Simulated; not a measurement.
# Ti2C (R-3m): cell relaxations under several functionals, by script

Aim: cell relaxations under several functionals, for Ti2C (R-3m), run from a script.

Program: an electronic-structure code, driven from Python. The levels of theory stand in the script. These are calculated values, not measurements.

## 1. Starting point

It takes space group R-3m (No. 166, trigonal). The conventional cell has a = 3.081 Å, b = 3.081 Å, c = 14.441 Å, α = 90.00°, β = 90.00°, γ = 120.00°. Ti (site symmetry 3m) is surrounded by 3 C at 2.11 Å. C (site symmetry -3m) is surrounded by 6 Ti at 2.11 Å.

The script holds or builds the structure itself.

## 2. Script

ti2c.py

```python
# -*- coding: utf-8 -*-
import dft as az
import numpy as np

MESH = (10, 10, 10)
SMEARING = 'fermi_dirac'
WIDTH_EV = 0.1
FORCE_TOL = 0.02

def edges_and_angles(cell):
    cell = np.asarray(cell)
    a, b, c = np.linalg.norm(cell, axis=1)
    cosines = cell[1] @ cell[2] / (b * c), cell[0] @ cell[2] / (a * c), cell[0] @ cell[1] / (a * b)
    return (a, b, c, *np.degrees(np.arccos(cosines)))


def main():
    xtal = (
        az.Lattice.from_parameters(3.081396, 3.081396, 14.44131, alpha=90, beta=90, gamma=120)
        .space_group(166)
        .atom('Ti', (0.0, 0.0, 0.245498))
        .atom('C', (1 / 3, 2 / 3, 1 / 6))
        .primitive()
    )

    base = (
        xtal.calculation()
        .kpoints(*MESH)
        .occupations(SMEARING, width=WIDTH_EV)
        .relax(cell=True, force_tolerance=FORCE_TOL)
    )

    levels = [('pbesol', 'none'), ('pbesol', 'd3bj'), ('blyp', 'd3bj')]
    print('level            a       b       c    alpha   beta  gamma  V/atom  steps')
    for name, dispersion in levels:
        seen = []
        run = base.functional(name, dispersion=dispersion).session().plan()
        done = run.execute(on_event=lambda e: seen.append(e) if e['event'] == 'relax_step' else None)
        cell = done.lattice.cell_ang
        label = name if dispersion == 'none' else f'{name}+{dispersion}'
        print('{:13s} {:7.4f} {:7.4f} {:7.4f} {:6.2f} {:6.2f} {:6.2f}'.format(label, *edges_and_angles(cell)), f'{abs(np.linalg.det(cell)) / len(done.lattice.sites):7.3f} {len(seen):5d}')


if __name__ == '__main__':
    main()
```

## 3. The calls as engine input

The engine receives this input (first run):

```yaml
crystal:
  lattice:
    a: 3.081396
    b: 3.081396
    c: 14.44131
    alpha: 90.0
    beta: 90.0
    gamma: 120.0
  space_group: 166
  atoms:
    - { symbol: Ti, position: [0.0, 0.0, 0.245498] }
    - { symbol: C, position: [0.3333333333333333, 0.6666666666666666, 0.16666666666666666] }
  reduce_to_primitive: true
kpoints:
  mp_grid:
    grid: [10, 10, 10]
hamiltonian:
  xc: pbesol
  dispersion: none
scf:
  occupations:
    method: fermi_dirac
    width: 0.1
relax:
  f_tol: 0.02
  cell: {}
```

## 4. Running it

Run with:

```console
$ python ti2c.py
```

The program printed:

```text
level            a       b       c    alpha   beta  gamma  V/atom  steps
DeckWarning: basis.ecutwfc = 420 eV, auto-derived from the records' recommended cutoffs: set by Ti (normal level)
pbesol         5.0926  5.0926  5.0926  34.88  34.88  34.88  12.856     6
pbesol+d3bj    5.0040  5.0040  5.0040  35.12  35.12  35.12  12.343     8
blyp+d3bj      4.9785  4.9785  4.9785  35.44  35.44  35.44  12.355     8
```

(Warnings from the package without file and line.)

Wall time 87 s (1 thread of Arm Neoverse V2, shared host); peak memory 0.48 GiB.

## 5. Inputs of later runs

The engine's inputs for the other runs:

Run 2, against run 1:

```diff
@@ -19 +19 @@
-  dispersion: none
+  dispersion: d3bj
```

Run 3, against run 1:

```diff
@@ -18,2 +18,2 @@
-  xc: pbesol
-  dispersion: none
+  xc: blyp
+  dispersion: d3bj
```

## 6. The engine's runs

The 3 runs, in the order started:

| run | functional | dispersion | energy (eV/atom) | final volume (Å³/atom) | pressure (GPa) | SCF cycles in all | CPU time (s) |
| --- | --- | --- | --- | --- | --- | --- | --- |
| 1 | pbesol | none | -1732.2111 | 12.86 | -0.02 | 40 | 24 |
| 2 | pbesol | d3bj | -1732.6807 | 12.34 | 0.00 | 49 | 30 |
| 3 | blyp | d3bj | -1756.2622 | 12.36 | 0.00 | 51 | 32 |

Energies are free energies F = E - TS of the smeared occupations. Totals under unlike functionals or potentials can't be compared directly.

## 7. The relaxation of run 1, step by step

The steps of the relaxation:

| step | E - E(step 1) (eV/cell) | largest force component (eV/Å) | pressure (GPa) | volume (Å³) |
| --- | --- | --- | --- | --- |
| 1 | 0.0000 | 0.1837 | -4.48 | 39.58 |
| 2 | -0.0011 | 0.3175 | 1.78 | 37.73 |
| 3 | -0.0141 | 0.0973 | -0.69 | 38.64 |
| 4 | -0.0145 | 0.0330 | 0.10 | 38.56 |
| 5 | -0.0147 | 0.0004 | 0.01 | 38.57 |
| 6 | -0.0139 | 0.0004 | -0.02 | 38.57 |

Step 1 is the start. Step 6 repeats the geometry before it on a plane-wave basis chosen anew for that cell, so its energy need not be comparable with the rows above. Step 2 was tried and not accepted. The walk judges its steps with a correction for the finite basis (Pulay term) that this column leaves out, so accepted steps can climb here and lower ones be refused.

Lengths and angles in the start's conventional setting:

|  | before | after | change |
| --- | --- | --- | --- |
| a (Å) | 3.081 | 3.053 | -0.9 % |
| b (Å) | 3.081 | 3.053 | -0.9 % |
| c (Å) | 14.441 | 14.334 | -0.7 % |
| volume (Å³/atom) | 13.19 | 12.86 | -2.6 % |
| shortest distance (Å) | 2.112 | 2.096 | -0.8 % |
| space group (0.01 Å) | R-3m | R-3m | same |

The run keeps the 12 symmetry operations of the start, so it could not have lowered the symmetry.

## 8. How the relaxation of run 3 went

The steps of the relaxation:

```
step  energy from step 1 (eV/cell)  largest force component (eV/Å)  pressure (GPa)  volume (Å³)
   1                        0.0000                          0.2847           -7.67        39.58
   2                       -0.0464                          0.7130            2.39        36.03
   3                       -0.0807                          0.0180           -0.92        37.32
   4                       -0.0816                          0.0062           -0.18        37.12
   5                       -0.0817                          0.0006            0.00        37.08
   6                       -0.0795                          0.0006           -0.08        37.08
   7                       -0.0795                          0.0000            0.00        37.07
   8                       -0.0795                          0.0000            0.00        37.07
```

Step 1 is the start. Steps 6, 8 each repeat the geometry before them on a plane-wave basis chosen anew, so the energy can jump there without any move.

Lengths and angles in the start's conventional setting:

|  | before | after | change |
| --- | --- | --- | --- |
| a (Å) | 3.081 | 3.030 | -1.7 % |
| b (Å) | 3.081 | 3.030 | -1.7 % |
| c (Å) | 14.441 | 13.983 | -3.2 % |
| volume (Å³/atom) | 13.19 | 12.36 | -6.4 % |
| shortest distance (Å) | 2.112 | 2.093 | -0.9 % |
| space group (0.01 Å) | R-3m | R-3m | same |

Forces and stress were held to the start's 12 operations: a distortion of lower symmetry was not tested.

## 9. Summary of results

```
      quantity                                          value
 runs compared                                              3
relaxed volume  12.34 (pbesol d3bj) to 12.86 Å³/atom (pbesol)
```

In words: From smallest to largest: PBEsol+D3BJ (12.34 Å³ an atom, -6.4 % against the start), BLYP+D3BJ (12.36 Å³ an atom, -6.4 % against the start) and PBEsol (12.86 Å³ an atom, -2.6 % against the start). The spread is 4.1 % in volume. In run 1, over 3 moves the cell shrank by 2.6 % in volume, and the space group stayed R-3m. In run 3, the volume shrank by 6.4 % over 5 moves, and the space group stayed R-3m. Caveats:
- BLYP and dispersion corrections can be off by several per cent in the lattices of metals, and by several GPa in the pressure at a fixed cell.
- The mesh is modest for a metal, so energies can be off by several to tens of meV an atom and pressures by half a GPa or more; differences at equal mesh fare better.
- The structure comes from a database of computed cells and needn't be a stable or known phase.
